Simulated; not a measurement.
# Ti: two normal modes frozen in, part 2 of 4

Aim: map the energy of Ti (P6_3/mmc, No. 194; 4 atoms in the cell) over two coordinates, and find its wells, ridges and stiffness.

DFT PBEsol, scalar-relativistic, plane waves, PAW. Earlier steps stand in the parts before.

## Step 3: Relaxing cell and atoms

input.yaml

```yaml
crystal:
  lattice:
    - [2.9499978604, 0.0, 0.0]
    - [-1.4749989302, 2.5547730882, 0.0]
    - [0.0, 0.0, 4.686]
  atoms:
    - { symbol: Ti, position: [0.3333333333, 0.6666666667, 0.25] }
    - { symbol: Ti, position: [0.6666666667, 0.3333333333, 0.75] }
basis:
  ecutwfc: 520.0
kpoints:
  mp_grid: { grid: [18, 18, 10] }
hamiltonian:
  xc: pbesol
  pseudopotentials: { kind: paw, paw: { folder: soft_1 } }
scf:
  occupations: { method: gaussian, width: 0.1 }
output:
  forces: true
  stress: true
  eigenvalues: true
  write_density: true
  write_potential: true
  elf: true
  volumetric_format: npy
relax:
  adjacent_minimum: "off"
  f_tol: 0.005
  max_steps: 80
  cell: { stress_tol: 0.05 }
```

Command:

```console
$ dft run input.yaml --threads 4 --pin off --max-ram 8192MiB --backend cpu --events-out ev --progress --plain --runs-dir out
```

What it wrote:

```text
Warning: <dir> the record states the generating functional pbe (its physics header spells it `PBE`), which answers neither for hamiltonian.xc's functional nor for the pbesol family's — results may be inconsistent (PPs are generated against a specific XC)
Warning: RAYON_NUM_THREADS=4 ignored (pool sized by the plan → 4); use --threads N
Engine: dft, x86_64-unknown-linux-gnu
Pseudopotentials: kind: paw
Pseudopotential: Ti, paw, valence charge 12, recommended cutoff 420 eV (normal), <dir>
Functional definition: PBEsol
  exchange = pbesol_x
  correlation = pbesol_c
Crystal: 2 atoms, lattice volume = 35.316 Å³
Basis set: ecut = 520 eV, 965 PW (Γ), exchange–correlation on 48×48×72 points (8 copies of the dense FFT grid, shifted against one another)
Bands: 16, of which v1, the nominal top of the filled ones, is band 12 counted from 1 (11 counted from 0)
Symmetry: 24 space group operations
Space group: P63/mmc (ITA 194), of the structure as read, at distance tolerance 3.3e-5 Å
k-points: 222 of 3240
Non-local potential: Ti, projectors of the file, l = 0: 3, l = 1: 2, l = 2: 3, l = 3: 1
PAW form: soft (Blöchl's): semilocal exchange-correlation on the pseudo side does not see the compensation charge
PAW frozen core: Ti, regenerated for the run's functional, and the local potential with it (the file was generated under x = pbe(κ = 0.804, μ = 0.2195149727645171), c = pbe(β = 0.06672455060314922))
PAW one-centre angular grid: Ti, 590 points (default); XC on 64 Gauss nodes
Initial density: superposition of atomic densities (chi_scale 0.1, normalization cell)
Initial wavefunctions: pseudopotential atomic-orbital guess
Functional: x = pbesol(κ = 0.804, μ = 0.12345679012345678), c = pbesol(β = 0.046)
SCF iter   1: F=—  HF=-4948.262795 eV  |F-HF|=—  |Δ(HF+E_count)|=         —  Δρ=6.41e-2  dr2=1.51e0  ethr=3.10e-3  ⟨swp⟩=3.6  Hψ=13892  notcnv=0
preconditioner: auto → none  [metal: Δε(μ)=0.013 eV  Ē_g=3.137 eV  σ=0.100 eV  W_gap=0.07  n_scr=8 (ndim 8)  ℏωp=17.7 eV  f_vac=0.000  D(μ)=1.62/eV (n_scr^D=22)  sad-step TF]
SCF iter   2: F=—  HF=-4947.893551 eV  |F-HF|=—  |Δ(HF+E_count)|=   3.69e-1  Δρ=3.16e-2  dr2=3.95e-1  ethr=3.10e-3  ⟨swp⟩=2.5  Hψ=7291  notcnv=0  defer=12
SCF iter   3: F=—  HF=-4947.770777 eV  |F-HF|=—  |Δ(HF+E_count)|=   1.23e-1  Δρ=1.87e-3  dr2=5.95e-4  ethr=1.65e-3  ⟨swp⟩=2.2  Hψ=5536  notcnv=0  defer=12
SCF iter   4: F=—  HF=-4947.771581 eV  |F-HF|=—  |Δ(HF+E_count)|=   8.04e-4  Δρ=2.80e-4  dr2=1.61e-5  ethr=2.48e-6  ⟨swp⟩=2.2  Hψ=7224  notcnv=0  defer=12
SCF iter   5: F=—  HF=-4947.771589 eV  |F-HF|=—  |Δ(HF+E_count)|=   7.65e-6  Δρ=4.22e-5  dr2=3.49e-7  ethr=6.70e-8  ⟨swp⟩=2.0  Hψ=4365  notcnv=0  defer=12
SCF iter   6: F=-4947.771589 eV  HF=-4947.771589 eV  |F-HF|=8.09e-9  |Δ(HF+E_count)|=   1.38e-7  Δρ=7.71e-6  dr2=1.14e-8  ethr=4.17e-10  ⟨swp⟩=7.9  Hψ=20992  notcnv=0
SCF 1 converged in 6 iterations: F = -4947.771589 eV  dr2 = 1.14e-8
relax step   1: F+E_penalty+E_count = -4947.77158853 eV  Δ(F+E_penalty+E_count) = +0.000e0 eV  max|allowed force component| = 1.573e-16 eV/Å  Δτ_max = 0.0000 Å  P = -5.942 GPa  Ω = 35.316 Å³  (6 SCF iters, dr2 threshold 1.00e-7 eV, accepted)
Crystal: 2 atoms, lattice volume = 31.162 Å³
Basis set: ecut = 520 eV, 833 PW (Γ), exchange–correlation on 48×48×72 points (8 copies of the dense FFT grid, shifted against one another)
Initial density: handed on by an earlier stage of this run
Initial wavefunctions: those handed on with the density
iter 1 solved again at ethr=3.08e-5 eV; its pass at ethr=3.10e-3 eV (dr2=7.40e-3 eV) is discarded
SCF iter   1: F=—  HF=-4947.743112 eV  |F-HF|=—  |Δ(HF+E_count)|=         —  Δρ=5.03e-3  dr2=7.52e-3  ethr=3.08e-5  ⟨swp⟩=1.0  Hψ=23170  notcnv=0
preconditioner: auto → none  [metal: Δε(μ)=0.010 eV  Ē_g=3.121 eV  σ=0.100 eV  W_gap=0.06  n_scr=8 (ndim 8)  ℏωp=18.8 eV  f_vac=0.000  D(μ)=1.73/eV (n_scr^D=22)]
SCF iter   2: F=—  HF=-4947.743143 eV  |F-HF|=—  |Δ(HF+E_count)|=   3.10e-5  Δρ=1.93e-3  dr2=4.30e-4  ethr=3.08e-5  ⟨swp⟩=3.0  Hψ=6431  notcnv=0
SCF iter   3: F=—  HF=-4947.743952 eV  |F-HF|=—  |Δ(HF+E_count)|=   8.09e-4  Δρ=5.61e-4  dr2=3.43e-5  ethr=1.79e-6  ⟨swp⟩=2.0  Hψ=4436  notcnv=0
SCF iter   4: F=—  HF=-4947.744093 eV  |F-HF|=—  |Δ(HF+E_count)|=   1.40e-4  Δρ=5.40e-5  dr2=9.28e-7  ethr=1.43e-7  ⟨swp⟩=2.0  Hψ=4452  notcnv=0
iter 5 did not close the SCF: its close was put off for the readings that it lacked (scf_convergence_deferred on its scf_iter line)
SCF iter   5: F=-4947.744092 eV  HF=-4947.744092 eV  |F-HF|=5.61e-9  |Δ(HF+E_count)|=   2.57e-7  Δρ=6.41e-6  dr2=7.32e-9  ethr=3.87e-9  ⟨swp⟩=2.0  Hψ=4330  notcnv=0
SCF iter   6: F=-4947.744092 eV  HF=-4947.744092 eV  |F-HF|=2.73e-11  |Δ(HF+E_count)|=   3.40e-9  Δρ=4.00e-7  dr2=1.94e-11  ethr=3.05e-11  ⟨swp⟩=3.8  Hψ=16587  notcnv=0
SCF 2 converged in 6 iterations: F = -4947.744092 eV  dr2 = 1.94e-11
relax step   2: F+E_penalty+E_count = -4947.74409227 eV  Δ(F+E_penalty+E_count) = +2.750e-2 eV  max|allowed force component| = 4.256e-16 eV/Å  Δτ_max = 0.0000 Å  P = +9.565 GPa  Ω = 31.162 Å³  energy of the carried Pulay correction = +7.550e-4 eV  (6 SCF iters, dr2 threshold 2.00e-7 eV, rejected (line search))
Crystal: 2 atoms, lattice volume = 33.602 Å³
Basis set: ecut = 520 eV, 929 PW (Γ), exchange–correlation on 48×48×72 points (8 copies of the dense FFT grid, shifted against one another)
iter 1 solved again at ethr=1.10e-5 eV; its pass at ethr=3.10e-3 eV (dr2=2.64e-3 eV) is discarded
SCF iter   1: F=—  HF=-4947.807461 eV  |F-HF|=—  |Δ(HF+E_count)|=         —  Δρ=2.88e-3  dr2=2.72e-3  ethr=1.10e-5  ⟨swp⟩=1.0  Hψ=23238  notcnv=0
preconditioner: auto → none  [metal: Δε(μ)=0.021 eV  Ē_g=2.894 eV  σ=0.100 eV  W_gap=0.12  n_scr=8 (ndim 8)  ℏωp=18.1 eV  f_vac=0.000  D(μ)=1.86/eV (n_scr^D=22)]
SCF iter   2: F=—  HF=-4947.807628 eV  |F-HF|=—  |Δ(HF+E_count)|=   1.68e-4  Δρ=1.20e-3  dr2=1.82e-4  ethr=1.10e-5  ⟨swp⟩=3.0  Hψ=6412  notcnv=0
SCF iter   3: F=—  HF=-4947.807950 eV  |F-HF|=—  |Δ(HF+E_count)|=   3.21e-4  Δρ=3.24e-4  dr2=1.37e-5  ethr=7.58e-7  ⟨swp⟩=2.0  Hψ=4329  notcnv=0
SCF iter   4: F=—  HF=-4947.807998 eV  |F-HF|=—  |Δ(HF+E_count)|=   4.80e-5  Δρ=3.35e-5  dr2=3.99e-7  ethr=5.73e-8  ⟨swp⟩=2.0  Hψ=4458  notcnv=0
SCF iter   5: F=—  HF=-4947.807999 eV  |F-HF|=—  |Δ(HF+E_count)|=   1.26e-6  Δρ=4.38e-6  dr2=3.72e-9  ethr=1.66e-9  ⟨swp⟩=2.0  Hψ=4316  notcnv=0
SCF iter   6: F=—  HF=-4947.807999 eV  |F-HF|=—  |Δ(HF+E_count)|=   1.88e-9  Δρ=2.38e-7  dr2=5.34e-12  ethr=1.00e-12  ⟨swp⟩=3.6  Hψ=16400  notcnv=0
SCF iter   7: F=-4947.807999 eV  HF=-4947.807999 eV  |F-HF|=9.09e-13  |Δ(HF+E_count)|=  1.46e-11  Δρ=4.44e-8  dr2=4.49e-13  ethr=1.00e-12  ⟨swp⟩=4.0  Hψ=12538  notcnv=0
SCF 3 converged in 7 iterations: F = -4947.807999 eV  dr2 = 4.49e-13
relax step   3: F+E_penalty+E_count = -4947.80799900 eV  Δ(F+E_penalty+E_count) = -3.641e-2 eV  max|allowed force component| = 1.480e-16 eV/Å  Δτ_max = 0.0000 Å  P = -0.573 GPa  Ω = 33.602 Å³  energy of the carried Pulay correction = +3.003e-4 eV  (7 SCF iters, accepted)
Crystal: 2 atoms, lattice volume = 33.429 Å³
iter 1 solved again at ethr=5.38e-8 eV; its pass at ethr=3.10e-3 eV (dr2=1.29e-5 eV) is discarded
SCF iter   1: F=—  HF=-4947.808340 eV  |F-HF|=—  |Δ(HF+E_count)|=         —  Δρ=2.24e-4  dr2=1.71e-5  ethr=5.38e-8  ⟨swp⟩=2.0  Hψ=23177  notcnv=0
preconditioner: auto → none  [metal: Δε(μ)=0.018 eV  Ē_g=2.923 eV  σ=0.100 eV  W_gap=0.10  n_scr=8 (ndim 8)  ℏωp=18.2 eV  f_vac=0.000  D(μ)=1.82/eV (n_scr^D=22)]
SCF iter   2: F=—  HF=-4947.808341 eV  |F-HF|=—  |Δ(HF+E_count)|=   9.95e-7  Δρ=8.53e-5  dr2=9.48e-7  ethr=5.38e-8  ⟨swp⟩=3.0  Hψ=6493  notcnv=0
SCF iter   3: F=—  HF=-4947.808342 eV  |F-HF|=—  |Δ(HF+E_count)|=   1.26e-6  Δρ=2.80e-5  dr2=9.98e-8  ethr=3.95e-9  ⟨swp⟩=2.0  Hψ=4237  notcnv=0
iter 4 did not close the SCF: its close was put off for the readings that it lacked (scf_convergence_deferred on its scf_iter line)
SCF iter   4: F=-4947.808343 eV  HF=-4947.808343 eV  |F-HF|=8.40e-10  |Δ(HF+E_count)|=   2.74e-7  Δρ=2.39e-6  dr2=1.98e-9  ethr=4.16e-10  ⟨swp⟩=2.0  Hψ=4451  notcnv=0
iter 5 did not close the SCF: its close was put off for the readings that it lacked (scf_convergence_deferred on its scf_iter line)
SCF iter   5: F=-4947.808343 eV  HF=-4947.808343 eV  |F-HF|=0.00e0  |Δ(HF+E_count)|=  3.39e-10  Δρ=9.19e-8  dr2=1.32e-12  ethr=8.24e-12  ⟨swp⟩=2.0  Hψ=4318  notcnv=0
SCF iter   6: F=-4947.808343 eV  HF=-4947.808343 eV  |F-HF|=1.82e-12  |Δ(HF+E_count)|=  9.09e-13  Δρ=1.99e-8  dr2=6.96e-14  ethr=1.00e-12  ⟨swp⟩=3.1  Hψ=13465  notcnv=0
SCF 4 converged in 6 iterations: F = -4947.808343 eV  dr2 = 6.96e-14
relax step   4: F+E_penalty+E_count = -4947.80834277 eV  Δ(F+E_penalty+E_count) = -3.438e-4 eV  max|allowed force component| = 2.035e-16 eV/Å  Δτ_max = 0.0000 Å  P = +0.046 GPa  Ω = 33.429 Å³  energy of the carried Pulay correction = +3.314e-4 eV  (6 SCF iters, dr2 threshold 2.00e-7 eV, accepted)
Crystal: 2 atoms, lattice volume = 33.440 Å³
iter 1 solved again at ethr=2.09e-10 eV; its pass at ethr=3.10e-3 eV (dr2=5.01e-8 eV) is discarded
SCF iter   1: F=—  HF=-4947.808343 eV  |F-HF|=—  |Δ(HF+E_count)|=         —  Δρ=1.88e-5  dr2=8.28e-8  ethr=2.09e-10  ⟨swp⟩=2.5  Hψ=23233  notcnv=0
preconditioner: auto → none  [metal: Δε(μ)=0.017 eV  Ē_g=2.921 eV  σ=0.100 eV  W_gap=0.09  n_scr=8 (ndim 8)  ℏωp=18.2 eV  f_vac=0.000  D(μ)=1.82/eV (n_scr^D=22)]
iter 2 did not close the SCF: its close was put off for the readings that it lacked (scf_convergence_deferred on its scf_iter line)
SCF iter   2: F=-4947.808345 eV  HF=-4947.808345 eV  |F-HF|=8.18e-9  |Δ(HF+E_count)|=   2.27e-6  Δρ=8.13e-6  dr2=6.89e-9  ethr=2.09e-10  ⟨swp⟩=2.5  Hψ=6009  notcnv=0
iter 3 did not close the SCF: its close was put off for the readings that it lacked (scf_convergence_deferred on its scf_iter line)
SCF iter   3: F=-4947.808345 eV  HF=-4947.808345 eV  |F-HF|=7.64e-10  |Δ(HF+E_count)|=   7.97e-9  Δρ=2.11e-6  dr2=4.23e-10  ethr=2.87e-11  ⟨swp⟩=2.0  Hψ=4310  notcnv=0
iter 4 did not close the SCF: its close was put off for the readings that it lacked (scf_convergence_deferred on its scf_iter line)
SCF iter   4: F=-4947.808345 eV  HF=-4947.808345 eV  |F-HF|=1.82e-12  |Δ(HF+E_count)|=  8.97e-10  Δρ=2.26e-7  dr2=1.33e-11  ethr=1.76e-12  ⟨swp⟩=2.6  Hψ=5749  notcnv=0
iter 5 did not close the SCF: its close was put off for the readings that it lacked (scf_convergence_deferred on its scf_iter line)
SCF iter   5: F=-4947.808345 eV  HF=-4947.808345 eV  |F-HF|=0.00e0  |Δ(HF+E_count)|=  1.82e-12  Δρ=2.63e-8  dr2=2.13e-13  ethr=1.00e-12  ⟨swp⟩=1.0  Hψ=3552  notcnv=0
SCF iter   6: F=-4947.808345 eV  HF=-4947.808345 eV  |F-HF|=1.82e-12  |Δ(HF+E_count)|=  1.82e-12  Δρ=2.77e-9  dr2=5.83e-16  ethr=1.00e-12  ⟨swp⟩=2.6  Hψ=10870  notcnv=0
SCF 5 converged in 6 iterations: F = -4947.808345 eV  dr2 = 5.83e-16
relax step   5: F+E_penalty+E_count = -4947.80834498 eV  Δ(F+E_penalty+E_count) = -2.211e-6 eV  max|allowed force component| = 1.203e-16 eV/Å  Δτ_max = 0.0000 Å  P = +0.005 GPa  Ω = 33.440 Å³  energy of the carried Pulay correction = +3.292e-4 eV  (6 SCF iters, accepted)
Initial wavefunctions: pseudopotential atomic-orbital guess (no wavefunctions were taken with the density)
iter 1 solved again at ethr=6.95e-10 eV; its pass at ethr=3.10e-3 eV (dr2=1.67e-7 eV) is discarded
SCF iter   1: F=—  HF=-4947.808048 eV  |F-HF|=—  |Δ(HF+E_count)|=         —  Δρ=3.51e-5  dr2=3.16e-8  ethr=6.95e-10  ⟨swp⟩=3.0  Hψ=24907  notcnv=0
SCF iter   2: F=—  HF=-4947.808051 eV  |F-HF|=—  |Δ(HF+E_count)|=   2.35e-6  Δρ=1.76e-5  dr2=8.33e-9  ethr=1.32e-10  ⟨swp⟩=2.0  Hψ=5469  notcnv=0
SCF iter   3: F=—  HF=-4947.808051 eV  |F-HF|=—  |Δ(HF+E_count)|=   3.38e-8  Δρ=5.54e-7  dr2=5.50e-11  ethr=3.47e-11  ⟨swp⟩=3.0  Hψ=6305  notcnv=0
iter 4 did not close the SCF: its close was put off for the readings that it lacked (scf_convergence_deferred on its scf_iter line)
SCF iter   4: F=-4947.808051 eV  HF=-4947.808051 eV  |F-HF|=2.73e-12  |Δ(HF+E_count)|=  2.73e-12  Δρ=1.83e-7  dr2=2.96e-12  ethr=1.00e-12  ⟨swp⟩=1.9  Hψ=4160  notcnv=0
iter 5 did not close the SCF: its close was put off for the readings that it lacked (scf_convergence_deferred on its scf_iter line)
SCF iter   5: F=-4947.808051 eV  HF=-4947.808051 eV  |F-HF|=9.09e-13  |Δ(HF+E_count)|=  1.82e-12  Δρ=4.01e-8  dr2=2.54e-13  ethr=1.00e-12  ⟨swp⟩=1.0  Hψ=3552  notcnv=0
iter 6 did not close the SCF: its close was put off for the readings that it lacked (scf_convergence_deferred on its scf_iter line)
SCF iter   6: F=-4947.808051 eV  HF=-4947.808051 eV  |F-HF|=1.82e-12  |Δ(HF+E_count)|=  1.82e-12  Δρ=7.15e-9  dr2=4.57e-15  ethr=1.00e-12  ⟨swp⟩=1.0  Hψ=3552  notcnv=0
iter 7 did not close the SCF: its close was put off for the readings that it lacked (scf_convergence_deferred on its scf_iter line)
SCF iter   7: F=-4947.808051 eV  HF=-4947.808051 eV  |F-HF|=9.09e-13  |Δ(HF+E_count)|=  3.64e-12  Δρ=2.29e-9  dr2=5.38e-16  ethr=1.00e-12  ⟨swp⟩=1.0  Hψ=3552  notcnv=0
SCF iter   8: F=-4947.808051 eV  HF=-4947.808051 eV  |F-HF|=0.00e0  |Δ(HF+E_count)|=  9.09e-13  Δρ=1.40e-10  dr2=3.31e-18  ethr=1.00e-12  ⟨swp⟩=1.0  Hψ=8000  notcnv=0
SCF 6 converged in 8 iterations: F = -4947.808051 eV  dr2 = 3.31e-18
relax step   6: F+E_penalty+E_count = -4947.80805064 eV  Δ(F+E_penalty+E_count) = +2.943e-4 eV  max|allowed force component| = 2.220e-16 eV/Å  Δτ_max = 0.0000 Å  P = -0.002 GPa  Ω = 33.440 Å³  stress off target by 2.40e-2 GPa  SCF on the basis re-selected at this cell (its energy is not comparable with the rows above)  (8 SCF iters)
basis re-selected at this cell: Δ(F+E_penalty+E_count) = +2.943e-4 eV, ΔP = -0.007 GPa vs the last step (what re-selecting the basis moved, of the pressure what is left beyond the Pulay correction that the steps carried, after the strain that the cell walked since its last selection, with what the two solves' SCF thresholds leave and, on support functions, any second-order correction that the steps lacked; it is no measure of the basis error at this ecutwfc). This SCF's stress stands 2.40e-2 GPa from its target on what of the cell is left free (relax.cell.stress_tol is 5.00e-2 GPa) and its largest allowed force component is 2.22e-16 eV/Å (relax.f_tol is 5.00e-3 eV/Å): within both
SCF converged after 8 iterations
Free energy (F): -4947.808051 eV
Harris-Foulkes:  -4947.808051 eV  (|F-HF|=0.00e0)
Internal energy: -4947.798943 eV  (E = F + TS)
E sigma→0 (E₀):  -4947.803497 eV
Entropy (-TS):   -0.009108 eV (-4.554 meV/atom)
Fermi energy:    13.774884 eV
--- Per-component energies (eV) ---
  E_band       = -302.351235
  E_kinetic    = 563.568183
  E_local      = -1704.796033  (includes V_loc(G=0)·N_el)
  E_nonlocal   = 123.877834
  E_hartree    = 676.605872
  E_xc         = -230.851808
  E_vxc        = -290.437923  (∫ρ·V_xc dr)
  E_paw        = -2034.808833  (= ΣΔE_a)
  E_vpaw       = -347.774982  (= ΣTr[D̂ρ^β])
  E_aug_tail   = -0.000060  (compensation charges beyond the density's cutoff)
  E_ewald      = -2341.672868
  E_core_change = 0.278769  (= ΣΔE_core)
  E_smearing   = -0.009108  (= −TS)
  E_closure    = -0.000000  (closes the sum)
  Σ components = -4947.808051   (vs F -4947.808051, Δ=0.00e0)
--- Forces (eV/Å), atoms counted from 1 ---
  atom   1  Ti     0.00000000    -0.00000000     0.00000000
  atom   2  Ti    -0.00000000     0.00000000     0.00000000
  max |Σ_I F_I| component: 0.00e0 eV/Å
--- Stress (GPa, compression-positive) ---
        0.008594      -0.000000       0.000000
        0.000000       0.008594       0.000000
        0.000000       0.000000      -0.023958
  P = ⅓ Tr σ = -0.0023 GPa (-0.023 kbar)
--- Band table (eV; the first three rows and the last of 222) ---
  k-point 0: bands = ["-42.7524", "-42.5877", "-19.5148", "-18.7800", "-18.7800", "-18.6967", "-18.6644", "-18.6644", "7.4973", "10.9820", "14.5618", "14.5618", "14.6465", "14.6958", "15.0947", "15.0947"]
  k-point 1: bands = ["-42.7484", "-42.5918", "-19.4956", "-18.7772", "-18.7772", "-18.7176", "-18.6673", "-18.6673", "7.5850", "10.9465", "14.4895", "14.5158", "14.5158", "14.6459", "15.0445", "15.0445"]
  k-point 2: bands = ["-42.7369", "-42.6037", "-19.4397", "-18.7781", "-18.7690", "-18.7690", "-18.6755", "-18.6755", "7.8428", "10.8092", "14.1441", "14.4335", "14.4335", "14.5045", "14.9139", "14.9139"]
  k-point 221: bands = ["-42.5735", "-42.5735", "-19.3026", "-19.3026", "-19.0925", "-19.0925", "-18.8074", "-18.8074", "12.4627", "12.4627", "12.6290", "12.6290", "13.5706", "13.5706", "15.5151", "15.5151"]
--- Relaxed structure (5 steps of the walk, 4 accepted, 1 SCFs on fresh bases) ---
  F+E_penalty+E_count = -4947.80805064 eV   max|allowed force component| = 2.220e-16 eV/Å   (the final SCF, on the basis selected at the relaxed cell)
  cell:  # Å, volume = 33.4405 Å³
    - [2.9001878205611886, 0.0, 0.0]
    - [-1.4500939102805943, 2.511636328352214, 0.0]
    - [0.0, 0.0, 4.590810918360928]
  atoms:
    - { symbol: Ti, position: [0.33333333333333326, 0.6666666666666665, 0.25] }
    - { symbol: Ti, position: [0.6666666666666666, 0.33333333333333326, 0.75] }
```

Run time: 17 s. Hardware: 4 threads of AMD EPYC 7R43 (Zen 3), shared host; peak memory 0.5 GiB.

The steps of the relaxation:

```
step  energy from step 1 (eV/cell)  largest force component (eV/Å)  pressure (GPa)  volume (Å³)
   1                        0.0000                          0.0000           -5.94        35.32
   2                        0.0275                          0.0000            9.56        31.16
   3                       -0.0364                          0.0000           -0.57        33.60
   4                       -0.0368                          0.0000            0.05        33.43
   5                       -0.0368                          0.0000            0.00        33.44
   6                       -0.0365                          0.0000            0.00        33.44
```

Step 1 is the start. Step 6 repeats the geometry before it on a plane-wave basis chosen anew for that cell, so its energy need not be comparable with the rows above. Step 2 was tried and not accepted.

|  | before | after | change |
| --- | --- | --- | --- |
| a (Å) | 2.950 | 2.900 | -1.7 % |
| b (Å) | 2.950 | 2.900 | -1.7 % |
| c (Å) | 4.686 | 4.591 | -2.0 % |
| volume (Å³/atom) | 17.66 | 16.72 | -5.3 % |
| shortest distance (Å) | 2.897 | 2.841 | -1.9 % |
| space group (0.01 Å) | P6_3/mmc | P6_3/mmc | same |

Forces and stress were held to the start's 24 operations: a distortion of lower symmetry was not tested.

Density in a lattice plane of the grid's cell (edges 2.90 and 4.59 Å, at 0.333 of the third edge), which holds Ti.

Values in e/Å³, 12 rows by 8 columns:
```
 0.21  0.19  0.19  0.25  0.60  1.27  1.08  0.42
 0.32  0.20  0.21  0.57  3.18  7.17  6.18  1.82
 0.42  0.21  0.23  0.91  5.57 11.25  9.97  3.31
 0.32  0.20  0.21  0.57  3.15  7.07  6.10  1.80
 0.21  0.19  0.19  0.26  0.67  1.43  1.22  0.45
 0.19  0.19  0.19  0.19  0.23  0.29  0.27  0.21
 0.21  0.24  0.23  0.21  0.21  0.22  0.22  0.21
 0.32  0.49  0.44  0.28  0.23  0.23  0.23  0.24
 0.42  0.75  0.65  0.35  0.25  0.24  0.24  0.26
 0.32  0.49  0.44  0.28  0.23  0.23  0.23  0.24
 0.21  0.24  0.23  0.21  0.21  0.22  0.22  0.21
 0.19  0.19  0.19  0.19  0.22  0.27  0.26  0.21
```
Columns run along the first of these edges and rows up along the second, over one cell in 8 and 12 even steps from the bottom left corner. Atoms in the plane (fractional): Ti at (0.67, 0.75).

ELF in the same plane.

Values, 12 rows by 8 columns:
```
0.17 0.44 0.36 0.13 0.24 0.49 0.43 0.16
0.12 0.29 0.21 0.23 0.64 0.73 0.73 0.54
0.17 0.23 0.16 0.35 0.73 0.62 0.67 0.69
0.12 0.30 0.21 0.22 0.64 0.73 0.73 0.53
0.17 0.44 0.36 0.14 0.25 0.47 0.42 0.17
0.30 0.36 0.35 0.27 0.22 0.23 0.22 0.23
0.17 0.13 0.13 0.22 0.45 0.59 0.56 0.37
0.12 0.19 0.17 0.14 0.41 0.69 0.64 0.27
0.17 0.33 0.28 0.15 0.36 0.69 0.62 0.23
0.12 0.19 0.17 0.14 0.40 0.69 0.64 0.27
0.17 0.12 0.13 0.22 0.46 0.60 0.58 0.37
0.31 0.37 0.36 0.28 0.21 0.19 0.20 0.23
```
Columns run along the first of these edges and rows up along the second, over one cell in 8 and 12 even steps from the bottom left corner. Atoms in the plane (fractional): Ti at (0.67, 0.75).

Both are smooth fields of the valence electrons: close to the nuclei they are not physical.

The highest ELF values outside the cores: 0.76 between the atoms, 2.0 Å from Ti.

(Part 2 of 4 ends here.)
